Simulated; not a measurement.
# MnNiO3: a trial structure relaxed, part 3 of 3

Aim: relax MnNiO3 from this start, structure listed in a database for this formula (R-3, No. 148), and see where it ends.

DFT PBE, scalar-relativistic, plane waves, PAW. The steps go on from the part before.

## (4) Relaxing cell and atoms

Input file input.yaml:

```yaml
crystal:
  lattice:
    - [2.4756229089, 1.4293015529, 4.5531060921]
    - [-2.4756229089, 1.4293015529, 4.5531060921]
    - [0.0, -2.8586031058, 4.5531060921]
  atoms:
    - { symbol: Mn, position: [0.8424876775, 0.8424876775, 0.8424876775], spin: 2.81 }
    - { symbol: Mn, position: [0.1575123225, 0.1575123225, 0.1575123225], spin: 2.81 }
    - { symbol: Ni, position: [0.6478584595, 0.6478584595, 0.6478584595], spin: 1.66 }
    - { symbol: Ni, position: [0.3521415405, 0.3521415405, 0.3521415405], spin: 1.66 }
    - { symbol: O, position: [0.4382589751, 0.0558837898, 0.7697290142], spin: 0.16 }
    - { symbol: O, position: [0.0558837898, 0.7697290142, 0.4382589751], spin: 0.16 }
    - { symbol: O, position: [0.7697290142, 0.4382589751, 0.0558837898], spin: 0.16 }
    - { symbol: O, position: [0.5617410249, 0.9441162102, 0.2302709858], spin: 0.16 }
    - { symbol: O, position: [0.2302709858, 0.5617410249, 0.9441162102], spin: 0.16 }
    - { symbol: O, position: [0.9441162102, 0.2302709858, 0.5617410249], spin: 0.16 }
basis:
  ecutwfc: 420
kpoints:
  mp_grid: { grid: [12, 12, 12] }
hamiltonian:
  xc: pbe
scf:
  occupations: { method: gaussian, width: 0.02 }
output:
  forces: true
  stress: true
  eigenvalues: true
  populations: true
magnetization:
  spin_polarized: true
relax:
  adjacent_minimum: "off"
  f_tol: 0.01
  max_steps: 80
  cell: { stress_tol: 0.05 }
```

Command:

```
> dft run input.yaml --threads 1 --pin off --max-ram 2560MiB --backend cpu --events-out ev --progress --plain --runs-dir out
```

Standard output:

```text
Warning: RAYON_NUM_THREADS=1 ignored (pool sized by the plan → 1); use --threads N
Engine: dft, aarch64-unknown-linux-gnu
Pseudopotentials: kind: paw
Pseudopotential: Mn, paw, valence charge 15, recommended cutoff 420 eV (normal), Mn.paw
Pseudopotential: Ni, paw, valence charge 18, recommended cutoff 420 eV (normal), Ni.paw
Pseudopotential: O, paw, valence charge 6, recommended cutoff 420 eV (normal), O.paw
Functional definition: PBE
  parameter kappa = 0.804
  parameter beta = 0.06672455060314922
  exchange = pbe_x(kappa = kappa, mu = beta*pi^2/3)
  correlation = pbe_c(beta = beta)
Crystal: 10 atoms, lattice volume = 96.665 Å³
Basis set: ecut = 420 eV, 1857 PW (Γ), exchange–correlation on 72×72×72 points (8 copies of the dense FFT grid, shifted against one another)
Bands: 68, of which v1, the nominal top of the filled ones, is band 51 counted from 1 (50 counted from 0)
Symmetry: 6 space group operations
Space group: R-3 (ITA 148), of the structure as read, at distance tolerance 4.6e-5 Å
Magnetic group: BNS 148.17 (UNI 1247), of the structure as read, at distance tolerance 4.6e-5 Å
k-points: 294 of 1728
Non-local potential: Mn, projectors of the file, l = 0: 3, l = 1: 2, l = 2: 3, l = 3: 1
Non-local potential: Ni, projectors of the file, l = 0: 3, l = 1: 2, l = 2: 3, l = 3: 1
Non-local potential: O, projectors of the file, l = 0: 2, l = 1: 2, l = 2: 1
PAW form: soft (Blöchl's): semilocal exchange-correlation on the pseudo side does not see the compensation charge
PAW one-centre angular grid: Mn, 590 points (default); XC on 64 Gauss nodes
PAW one-centre angular grid: Ni, 590 points (default); XC on 64 Gauss nodes
PAW one-centre angular grid: O, 110 points (default); XC on 64 Gauss nodes
Initial density: superposition of atomic densities (chi_scale 0.1, normalization cell, long waves kept (reshape's long-wave potential 0.01 eV rms))
Starting moments: Σ|m| = 9.9 μB on 10 of 10 sites
Initial wavefunctions: pseudopotential atomic-orbital guess
Functional: x = pbe(κ = 0.804, μ = 0.2195149727645171), c = pbe(β = 0.06672455060314922)
SCF iter   1: F=—  HF=-22871.079234 eV  |F-HF|=—  |Δ(HF+E_count)|=         —  Δρ=1.26e-1 (↑9.40e-2 ↓1.26e-1)  dr2=3.22e1  dr2_m=1.59e0  M=8.254 μB ∫|m|=8.321 μB  β_m=0.30  ethr=3.10e-3  ⟨swp⟩=5.6  Hψ=133329  notcnv=0  defer=10
Mixer restart at iter 1: flushing history
preconditioner: auto → Kerker (q_TF=auto, 2.753 Å⁻¹)  [metal: Δε(μ)=0.001 eV  Ē_g=11.548 eV  σ=0.020 eV  W_gap=0.02  n_scr=32 (ndim 8)  ℏωp=31.6 eV  f_vac=0.005  D(μ)=6.85/eV (n_scr^D=70)]
spin=Collinear: Kerker preconditioning applied to the charge; magnetization (m = ρ↑ − ρ↓) channel mixes plain (no charge-response kernel on spin).
SCF iter   2: F=—  HF=-22871.832214 eV  |F-HF|=—  |Δ(HF+E_count)|=   7.53e-1  Δρ=4.96e-2 (↑4.18e-2 ↓4.96e-2)  dr2=5.54e0  dr2_m=5.21e-1  M=8.561 μB ∫|m|=8.619 μB  β_m=0.38  ethr=3.10e-3  ⟨swp⟩=3.0  Hψ=86947  notcnv=0  defer=4666
SCF iter   3: F=—  HF=-22875.989692 eV  |F-HF|=—  |Δ(HF+E_count)|=    4.16e0  Δρ=2.65e-2 (↑2.11e-2 ↓2.65e-2)  dr2=1.25e0  dr2_m=1.59e-1  M=8.820 μB ∫|m|=8.865 μB  β_m=0.50  ethr=3.10e-3  ⟨swp⟩=2.3  Hψ=57888  notcnv=0  defer=4639
SCF iter   4: F=—  HF=-22878.599854 eV  |F-HF|=—  |Δ(HF+E_count)|=    2.61e0  Δρ=2.03e-2 (↑1.46e-2 ↓2.03e-2)  dr2=5.09e-1  dr2_m=1.21e-1  M=9.264 μB ∫|m|=9.308 μB  β_m=0.71  ethr=1.22e-3  ⟨swp⟩=2.9  Hψ=58855  notcnv=0  defer=4638
SCF iter   5: F=—  HF=-22879.521749 eV  |F-HF|=—  |Δ(HF+E_count)|=   9.22e-1  Δρ=2.38e-2 (↑1.06e-2 ↓2.38e-2)  dr2=3.68e-1  dr2_m=1.89e-1  M=9.941 μB ∫|m|=9.986 μB  β_m=0.72  ethr=4.99e-4  ⟨swp⟩=2.4  Hψ=68419  notcnv=0  defer=4634
SCF iter   6: F=—  HF=-22879.664198 eV  |F-HF|=—  |Δ(HF+E_count)|=   1.42e-1  Δρ=6.52e-3 (↑6.52e-3 ↓5.69e-3)  dr2=7.40e-2  dr2_m=1.22e-2  M=10.000 μB ∫|m|=10.083 μB  β_m=0.73  ethr=3.61e-4  ⟨swp⟩=3.0  Hψ=76448  notcnv=0  defer=4634
SCF iter   7: F=—  HF=-22879.664903 eV  |F-HF|=—  |Δ(HF+E_count)|=         —  Δρ=4.71e-3 (↑3.68e-3 ↓4.71e-3)  dr2=1.10e-2  dr2_m=1.28e-2  M=10.000 μB ∫|m|=10.085 μB  β_m=0.73  ethr=7.25e-5  ⟨swp⟩=3.2  Hψ=72503  notcnv=0  defer=4656
Mixer restart at iter 7: flushing history
SCF iter   8: F=—  HF=-22879.667295 eV  |F-HF|=—  |Δ(HF+E_count)|=   2.39e-3  Δρ=1.61e-3 (↑1.27e-3 ↓1.61e-3)  dr2=1.73e-3  dr2_m=1.55e-3  M=10.000 μB ∫|m|=10.082 μB  β_m=0.87  ethr=1.08e-5  ⟨swp⟩=2.6  Hψ=70492  notcnv=0  defer=4656
SCF iter   9: F=—  HF=-22879.667829 eV  |F-HF|=—  |Δ(HF+E_count)|=   5.34e-4  Δρ=1.04e-3 (↑1.04e-3 ↓6.46e-4)  dr2=2.20e-3  dr2_m=1.65e-4  M=10.000 μB ∫|m|=10.081 μB  β_m=0.75  ethr=1.69e-6  ⟨swp⟩=2.0  Hψ=71787  notcnv=0  defer=4656
SCF iter  10: F=—  HF=-22879.667396 eV  |F-HF|=—  |Δ(HF+E_count)|=   4.33e-4  Δρ=2.29e-4 (↑2.28e-4 ↓2.29e-4)  dr2=3.05e-4  dr2_m=2.01e-6  M=10.000 μB ∫|m|=10.081 μB  β_m=0.87  ethr=1.69e-6  ⟨swp⟩=2.0  Hψ=69395  notcnv=0  defer=4656
SCF iter  11: F=—  HF=-22879.667536 eV  |F-HF|=—  |Δ(HF+E_count)|=   1.40e-4  Δρ=1.11e-4 (↑9.27e-5 ↓1.11e-4)  dr2=6.61e-5  dr2_m=1.02e-6  M=10.000 μB ∫|m|=10.081 μB  β_m=0.94  ethr=2.99e-7  ⟨swp⟩=2.0  Hψ=56142  notcnv=0  defer=4656
SCF iter  12: F=—  HF=-22879.667566 eV  |F-HF|=—  |Δ(HF+E_count)|=   3.02e-5  Δρ=8.66e-5 (↑8.66e-5 ↓7.86e-5)  dr2=2.40e-5  dr2_m=5.32e-7  M=10.000 μB ∫|m|=10.081 μB  β_m=0.97  ethr=6.48e-8  ⟨swp⟩=2.0  Hψ=56752  notcnv=0  defer=4656
SCF iter  13: F=—  HF=-22879.667570 eV  |F-HF|=—  |Δ(HF+E_count)|=   4.15e-6  Δρ=4.20e-5 (↑3.48e-5 ↓4.20e-5)  dr2=3.32e-6  dr2_m=6.73e-8  M=10.000 μB ∫|m|=10.081 μB  β_m=0.80  ethr=2.35e-8  ⟨swp⟩=2.3  Hψ=59536  notcnv=0  defer=4656
SCF iter  14: F=—  HF=-22887.903563 eV  |F-HF|=—  |Δ(HF+E_count)|=         —  Δρ=2.33e-1 (↑2.33e-1 ↓2.29e-1)  dr2=2.88e-2  dr2_m=4.74e1  M=2.000 μB ∫|m|=8.525 μB  β_m=1.00  ethr=3.26e-9  ⟨swp⟩=2.0  Hψ=67620  notcnv=0  defer=4656
Mixer restart at iter 14: flushing history
SCF iter  15: F=—  HF=-22880.413714 eV  |F-HF|=—  |Δ(HF+E_count)|=    7.49e0  Δρ=1.89e-2 (↑5.02e-3 ↓1.89e-2)  dr2=2.48e-1  dr2_m=7.89e-2  M=2.000 μB ∫|m|=8.688 μB  β_m=0.80  ethr=4.90e-5  ⟨swp⟩=5.0  Hψ=104776  notcnv=0  defer=4656
SCF iter  16: F=—  HF=-22880.466038 eV  |F-HF|=—  |Δ(HF+E_count)|=   5.23e-2  Δρ=1.91e-2 (↑1.91e-2 ↓9.84e-3)  dr2=4.47e-1  dr2_m=2.13e-2  M=2.000 μB ∫|m|=8.734 μB  β_m=0.65  ethr=4.90e-5  ⟨swp⟩=3.6  Hψ=94098  notcnv=0  defer=4644
SCF iter  17: F=—  HF=-22880.352343 eV  |F-HF|=—  |Δ(HF+E_count)|=   1.14e-1  Δρ=5.83e-3 (↑1.64e-3 ↓5.83e-3)  dr2=2.30e-2  dr2_m=8.08e-3  M=2.000 μB ∫|m|=8.739 μB  β_m=0.69  ethr=4.90e-5  ⟨swp⟩=3.0  Hψ=86055  notcnv=0  defer=4645
SCF iter  18: F=—  HF=-22880.346764 eV  |F-HF|=—  |Δ(HF+E_count)|=   5.58e-3  Δρ=1.82e-3 (↑1.82e-3 ↓1.03e-3)  dr2=3.14e-3  dr2_m=1.10e-3  M=2.000 μB ∫|m|=8.776 μB  β_m=0.60  ethr=2.25e-5  ⟨swp⟩=3.0  Hψ=78720  notcnv=0  defer=4650
SCF iter  19: F=—  HF=-22880.345830 eV  |F-HF|=—  |Δ(HF+E_count)|=   9.34e-4  Δρ=5.29e-4 (↑5.29e-4 ↓2.49e-4)  dr2=4.20e-4  dr2_m=4.68e-5  M=2.000 μB ∫|m|=8.782 μB  β_m=0.80  ethr=3.08e-6  ⟨swp⟩=2.0  Hψ=69396  notcnv=0  defer=4650
SCF iter  20: F=—  HF=-22880.345820 eV  |F-HF|=—  |Δ(HF+E_count)|=   1.03e-5  Δρ=2.14e-4 (↑2.14e-4 ↓1.46e-4)  dr2=6.73e-5  dr2_m=3.91e-6  M=2.000 μB ∫|m|=8.787 μB  β_m=0.90  ethr=4.12e-7  ⟨swp⟩=2.1  Hψ=54966  notcnv=0  defer=4650
SCF iter  21: F=—  HF=-22880.345838 eV  |F-HF|=—  |Δ(HF+E_count)|=   1.80e-5  Δρ=9.29e-5 (↑9.29e-5 ↓6.88e-5)  dr2=1.81e-5  dr2_m=4.24e-7  M=2.000 μB ∫|m|=8.786 μB  β_m=0.95  ethr=6.60e-8  ⟨swp⟩=2.0  Hψ=44121  notcnv=0  defer=4650
SCF iter  22: F=—  HF=-22880.345837 eV  |F-HF|=—  |Δ(HF+E_count)|=   1.11e-6  Δρ=1.22e-5 (↑1.05e-5 ↓1.22e-5)  dr2=9.72e-7  dr2_m=6.86e-9  M=2.000 μB ∫|m|=8.787 μB  β_m=0.98  ethr=1.78e-8  ⟨swp⟩=2.0  Hψ=45316  notcnv=0  defer=4650
SCF iter  23: F=—  HF=-22880.345837 eV  |F-HF|=—  |Δ(HF+E_count)|=   4.66e-7  Δρ=9.20e-6 (↑7.36e-6 ↓9.20e-6)  dr2=3.51e-7  dr2_m=3.89e-9  M=2.000 μB ∫|m|=8.787 μB  β_m=0.99  ethr=9.53e-10  ⟨swp⟩=2.0  Hψ=51902  notcnv=0  defer=4650
SCF iter  24: F=—  HF=-22880.345837 eV  |F-HF|=—  |Δ(HF+E_count)|=   2.69e-8  Δρ=4.12e-6 (↑4.12e-6 ↓2.69e-6)  dr2=3.15e-8  dr2_m=1.54e-9  M=2.000 μB ∫|m|=8.786 μB  β_m=0.99  ethr=3.45e-10  ⟨swp⟩=2.2  Hψ=58992  notcnv=0  defer=4650
SCF iter  25: F=—  HF=-22880.345837 eV  |F-HF|=—  |Δ(HF+E_count)|=   2.53e-8  Δρ=3.27e-6 (↑3.04e-6 ↓3.27e-6)  dr2=3.44e-8  dr2_m=1.76e-10  M=2.000 μB ∫|m|=8.787 μB  β_m=0.99  ethr=3.09e-11  ⟨swp⟩=2.0  Hψ=55083  notcnv=0  defer=4650
SCF iter  26: F=-22880.345837 eV  HF=-22880.345837 eV  |F-HF|=9.46e-10  |Δ(HF+E_count)|=  7.79e-10  Δρ=7.70e-7 (↑7.70e-7 ↓5.18e-7)  dr2=1.81e-9  dr2_m=2.47e-11  M=2.000 μB ∫|m|=8.787 μB  ethr=3.09e-11  ⟨swp⟩=8.8  Hψ=164489  notcnv=0
SCF 1 converged in 26 iterations: F = -22880.345837 eV  dr2 = 1.81e-9
relax step   1: F+E_penalty+E_count = -22880.34583717 eV  Δ(F+E_penalty+E_count) = +0.000e0 eV  max|allowed force component| = 5.885e-1 eV/Å  Δτ_max = 0.0000 Å  P = -4.413 GPa  Ω = 96.665 Å³  (26 SCF iters, dr2 threshold 1.00e-7 eV, accepted)
[... from here on, the SCF cycles and remarks between the steps are left out ...]
relax step   2: F+E_penalty+E_count = -22880.40635092 eV  Δ(F+E_penalty+E_count) = -6.051e-2 eV  max|allowed force component| = 3.626e-1 eV/Å  Δτ_max = 0.0197 Å  P = -2.136 GPa  Ω = 95.659 Å³  energy of the carried Pulay correction = +5.020e-3 eV  (10 SCF iters, dr2 threshold 1.00e-6 eV, accepted)
relax step   3: F+E_penalty+E_count = -22880.43028680 eV  Δ(F+E_penalty+E_count) = -2.394e-2 eV  max|allowed force component| = 1.529e-1 eV/Å  Δτ_max = 0.0159 Å  P = +0.289 GPa  Ω = 94.522 Å³  energy of the carried Pulay correction = +1.076e-2 eV  (10 SCF iters, dr2 threshold 1.00e-6 eV, accepted)
relax step   4: F+E_penalty+E_count = -22880.43173426 eV  Δ(F+E_penalty+E_count) = -1.447e-3 eV  max|allowed force component| = 5.415e-2 eV/Å  Δτ_max = 0.0128 Å  P = +0.028 GPa  Ω = 94.536 Å³  energy of the carried Pulay correction = +1.069e-2 eV  (9 SCF iters, dr2 threshold 1.00e-6 eV, accepted)
relax step   5: F+E_penalty+E_count = -22880.43303448 eV  Δ(F+E_penalty+E_count) = -1.300e-3 eV  max|allowed force component| = 1.400e-2 eV/Å  Δτ_max = 0.0060 Å  P = +0.063 GPa  Ω = 94.534 Å³  energy of the carried Pulay correction = +1.070e-2 eV  (9 SCF iters, dr2 threshold 1.83e-7 eV, accepted)
relax step   6: F+E_penalty+E_count = -22880.43293202 eV  Δ(F+E_penalty+E_count) = +1.025e-4 eV  max|allowed force component| = 9.678e-3 eV/Å  Δτ_max = 0.0008 Å  P = +0.021 GPa  Ω = 94.560 Å³  energy of the carried Pulay correction = +1.056e-2 eV  (9 SCF iters, dr2 threshold 1.23e-8 eV, accepted)
relax step   7: F+E_penalty+E_count = -22880.42357943 eV  Δ(F+E_penalty+E_count) = +9.353e-3 eV  max|allowed force component| = 9.924e-3 eV/Å  Δτ_max = 0.0000 Å  P = -0.148 GPa  Ω = 94.560 Å³  stress off target by 1.61e-1 GPa  SCF on the basis re-selected at this cell (its energy is not comparable with the rows above)  (18 SCF iters)
relax step   8: F+E_penalty+E_count = -22880.42394943 eV  Δ(F+E_penalty+E_count) = -3.700e-4 eV  max|allowed force component| = 8.940e-4 eV/Å  Δτ_max = 0.0011 Å  P = -0.006 GPa  Ω = 94.496 Å³  energy of the carried Pulay correction = +3.262e-4 eV  (9 SCF iters, dr2 threshold 6.52e-8 eV, accepted)
relax step   9: F+E_penalty+E_count = -22880.42358744 eV  Δ(F+E_penalty+E_count) = +3.620e-4 eV  max|allowed force component| = 8.896e-4 eV/Å  Δτ_max = 0.0000 Å  P = -0.009 GPa  Ω = 94.496 Å³  stress off target by 1.28e-2 GPa  SCF on the basis re-selected at this cell (its energy is not comparable with the rows above)  (16 SCF iters)
basis re-selected at this cell: Δ(F+E_penalty+E_count) = +3.620e-4 eV, ΔP = -0.003 GPa vs the last step (what re-selecting the basis moved, of the pressure what is left beyond the Pulay correction that the steps carried, after the strain that the cell walked since its last selection, with what the two solves' SCF thresholds leave and, on support functions, any second-order correction that the steps lacked; it is no measure of the basis error at this ecutwfc). This SCF's stress stands 1.28e-2 GPa from its target on what of the cell is left free (relax.cell.stress_tol is 5.00e-2 GPa) and its largest allowed force component is 8.90e-4 eV/Å (relax.f_tol is 1.00e-2 eV/Å): within both
SCF converged after 16 iterations
Magnetization: 2.0000 μB (52.0000 up, 50.0000 down)
Absolute magnetization: 8.6381 μB (∫|ρ↑−ρ↓|, with the PAW one-centre terms)
Spin contamination: 3.2166 ħ² per cell (⟨S²⟩ above its minimum at these occupations)
Per-site moments (μB) at R_I (Å): [(2.250791285745138, 0.7763780331416397), (2.2507912857451378, 0.7763780331416398), (-1.3641309383483022, 0.8162975239952721), (-1.3641309383483027, 0.8162975239952727), (-0.070965027394759, 0.77637803314164), (-0.07096502739475917, 0.7763780331416402), (-0.0709650273947595, 0.7763780331416398), (-0.0709650273947593, 0.77637803314164), (-0.07096502739475936, 0.7763780331416397), (-0.07096502739475899, 0.7763780331416403)]
Free energy (F): -22880.423587 eV
Harris-Foulkes:  -22880.423587 eV  (|F-HF|=7.28e-12)
Internal energy: -22880.423587 eV  (E = F + TS)
E sigma→0 (E₀):  -22880.423587 eV
Fermi energy:    12.001180 eV
--- Per-component energies (eV) ---
  E_band       = -1303.965032
  E_kinetic    = 2201.971703
  E_local      = -14165.475398  (includes V_loc(G=0)·N_el)
  E_nonlocal   = 2046.285025
  E_hartree    = 5763.477969
  E_xc         = -833.473478
  E_vxc        = -1066.645355  (∫ρ·V_xc dr)
  E_paw        = -6801.389133  (= ΣΔE_a)
  E_vpaw       = -1847.072459  (= ΣTr[D̂ρ^β])
  E_aug_tail   = 0.015629  (compensation charges beyond the density's cutoff)
  E_ewald      = -11091.835903
  E_smearing   = -0.000000  (= −TS)
  E_closure    = -0.000000  (closes the sum)
  Σ components = -22880.423587   (vs F -22880.423587, Δ=0.00e0)
--- Forces (eV/Å), atoms counted from 1 ---
  atom   1  Mn    -0.00000000     0.00000000     0.00060879
  atom   2  Mn     0.00000000    -0.00000000    -0.00060879
  atom   3  Ni     0.00000000    -0.00000000     0.00075895
  atom   4  Ni    -0.00000000     0.00000000    -0.00075895
  atom   5  O      0.00019703    -0.00088956     0.00083597
  atom   6  O     -0.00086890     0.00027415     0.00083597
  atom   7  O      0.00067187     0.00061541     0.00083597
  atom   8  O     -0.00019703     0.00088956    -0.00083597
  atom   9  O     -0.00067187    -0.00061541    -0.00083597
  atom  10  O      0.00086890    -0.00027415    -0.00083597
  max |Σ_I F_I| component: 1.14e-18 eV/Å
--- Stress (GPa, compression-positive) ---
       -0.007743      -0.000000       0.000000
        0.000000      -0.007743       0.000000
        0.000000       0.000000      -0.012818
  P = ⅓ Tr σ = -0.0094 GPa (-0.094 kbar)
--- Band table (eV; the first three rows and the last of 588) ---
  k-point 0 ↑: bands = ["-90.5858", "-90.5838", "-69.8494", "-69.8356", "-51.0218", "-51.0199", "-51.0125", "-51.0125", "-50.9980", "-50.9980", "-38.5856", "-38.5856", "-38.5702", "-38.5506", "-38.5117", "-38.5117", "-8.1623", "-6.3959", "-6.3496", "-6.3496", "-6.3076", "-6.3076", "4.2601", "5.3759", "5.4586", "5.4586", "5.4590", "5.4590", "6.3051", "6.3051", "6.5693", "6.9453", "6.9453", "7.4477", "8.2311", "8.5977", "8.5977", "9.1574", "9.3061", "9.3061", "9.9085", "9.9532", "9.9532", "10.1841", "10.3877", "10.3877", "10.7474", "10.7474", "11.4125", "11.5268", "11.5268", "11.5713", "12.6817", "12.6817", "12.8687", "12.8687", "14.1483", "14.1483", "14.5340", "14.5340", "16.7893", "20.4724", "22.9531", "23.0734", "23.4784", "23.4784", "23.6476", "24.6618"]
[... 3 lines left out ...]
--- Relaxed structure (7 steps of the walk, 7 accepted, 2 SCFs on fresh bases) ---
  F+E_penalty+E_count = -22880.42358744 eV   max|allowed force component| = 8.896e-4 eV/Å   (the final SCF, on the basis selected at the relaxed cell)
  cell:  # Å, volume = 94.4959 Å³
    - [2.4543233409629286, 1.417004241583329, 4.528548199070591]
    - [-2.4543233409629286, 1.417004241583329, 4.528548199070591]
    - [2.660248732989852e-21, -2.8340084831666577, 4.528548199070591]
  atoms:
    - { symbol: Mn, position: [0.8457109624674507, 0.8457109624674507, 0.8457109624674508] }
    - { symbol: Mn, position: [0.1542890375325493, 0.1542890375325493, 0.15428903753254933] }
    - { symbol: Ni, position: [0.6453418777262766, 0.6453418777262766, 0.6453418777262766] }
    - { symbol: Ni, position: [0.3546581222737233, 0.3546581222737233, 0.35465812227372334] }
    - { symbol: O, position: [0.4402768644894519, 0.05346336304452337, 0.7699038443164032] }
    - { symbol: O, position: [0.053463363044523315, 0.7699038443164032, 0.44027686448945197] }
    - { symbol: O, position: [0.7699038443164032, 0.4402768644894518, 0.053463363044523426] }
    - { symbol: O, position: [0.5597231355105481, 0.9465366369554767, 0.23009615568359676] }
    - { symbol: O, position: [0.23009615568359665, 0.5597231355105482, 0.9465366369554767] }
    - { symbol: O, position: [0.9465366369554769, 0.2300961556835967, 0.5597231355105481] }
--- Löwdin populations: 10 sites ---
  site symbol       q [e]    m [muB]
     0     Mn     13.7130     2.5611
     1     Mn     13.7130     2.5611
     2     Ni     16.8609    -1.3345
     3     Ni     16.8609    -1.3345
     4      O      6.7420    -0.0820
     5      O      6.7420    -0.0820
     6      O      6.7420    -0.0820
     7      O      6.7420    -0.0820
     8      O      6.7420    -0.0820
     9      O      6.7420    -0.0820
  spilling = 0.003924 (of n_electrons = 102.000000)
```

Run time: 55 min. Hardware: 1 thread of Arm Neoverse V2, shared host; peak memory 2.2 GiB.

Relaxation path:

```
step  E - E(step 1) (eV/cell)  largest force component (eV/Å)  pressure (GPa)  volume (Å³)
   1                   0.0000                          0.5885           -4.41        96.66
   2                  -0.0605                          0.3626           -2.14        95.66
   3                  -0.0844                          0.1529            0.29        94.52
   4                  -0.0859                          0.0541            0.03        94.54
   5                  -0.0872                          0.0140            0.06        94.53
   6                  -0.0871                          0.0097            0.02        94.56
   7                  -0.0777                          0.0099           -0.15        94.56
   8                  -0.0781                          0.0009           -0.01        94.50
   9                  -0.0778                          0.0009           -0.01        94.50
```

Step 1 is the start. Steps 7, 9 each repeat the geometry before them on a plane-wave basis chosen anew, so the energy can jump there without any move.

Lengths and angles in the start's conventional setting:

|  | before | after | change |
| --- | --- | --- | --- |
| a (Å) | 4.951 | 4.909 | -0.9 % |
| b (Å) | 4.951 | 4.909 | -0.9 % |
| c (Å) | 13.659 | 13.586 | -0.5 % |
| volume (Å³/atom) | 9.67 | 9.45 | -2.2 % |
| shortest distance (Å) | 1.913 | 1.882 | -1.6 % |
| space group (0.01 Å) | R-3 | R-3 | same |

The run keeps the 6 symmetry operations of the start, so it could not have lowered the symmetry.

Site by site:

```
atom  moment in the atom's sphere (μB)  Löwdin electrons
 Mn1                              2.25             13.71
 Mn2                              2.25             13.71
 Ni3                             -1.36             16.86
 Ni4                             -1.36             16.86
  O5                             -0.07              6.74
  O6                             -0.07              6.74
  O7                             -0.07              6.74
  O8                             -0.07              6.74
  O9                             -0.07              6.74
 O10                             -0.07              6.74
```

The Löwdin counts miss 0.40 of the 102 electrons, which the atomic orbitals do not span, so they are no charges.

## (5) Results

The summary covers parts 1 to 3.

Formation energies count from the elements, computed with the same settings in runs not shown here.

| quantity | value |
| --- | --- |
| cell (conventional) | a = 4.909 Å, b = 4.909 Å, c = 13.586 Å, α = 90.00°, β = 90.00°, γ = 120.00° |
| space group | R-3 (No. 148) |
| volume | 9.45 Å³/atom |
| gap on the mesh | 0.86 eV |
| formation energy from the elements | -1.345 eV/atom |
| largest moment | 2.25 μB |

**Reading.** The space group stayed R-3, and from the first guess the volume stayed at 9.45 Å³/atom. With -1.35 eV/atom it lies under the elements, which doesn't yet make it stable against other compounds of them.

The gaps are Kohn-Sham values of a semilocal functional, not quasiparticle or optical gaps. Such gaps usually fall short of the measured ones.
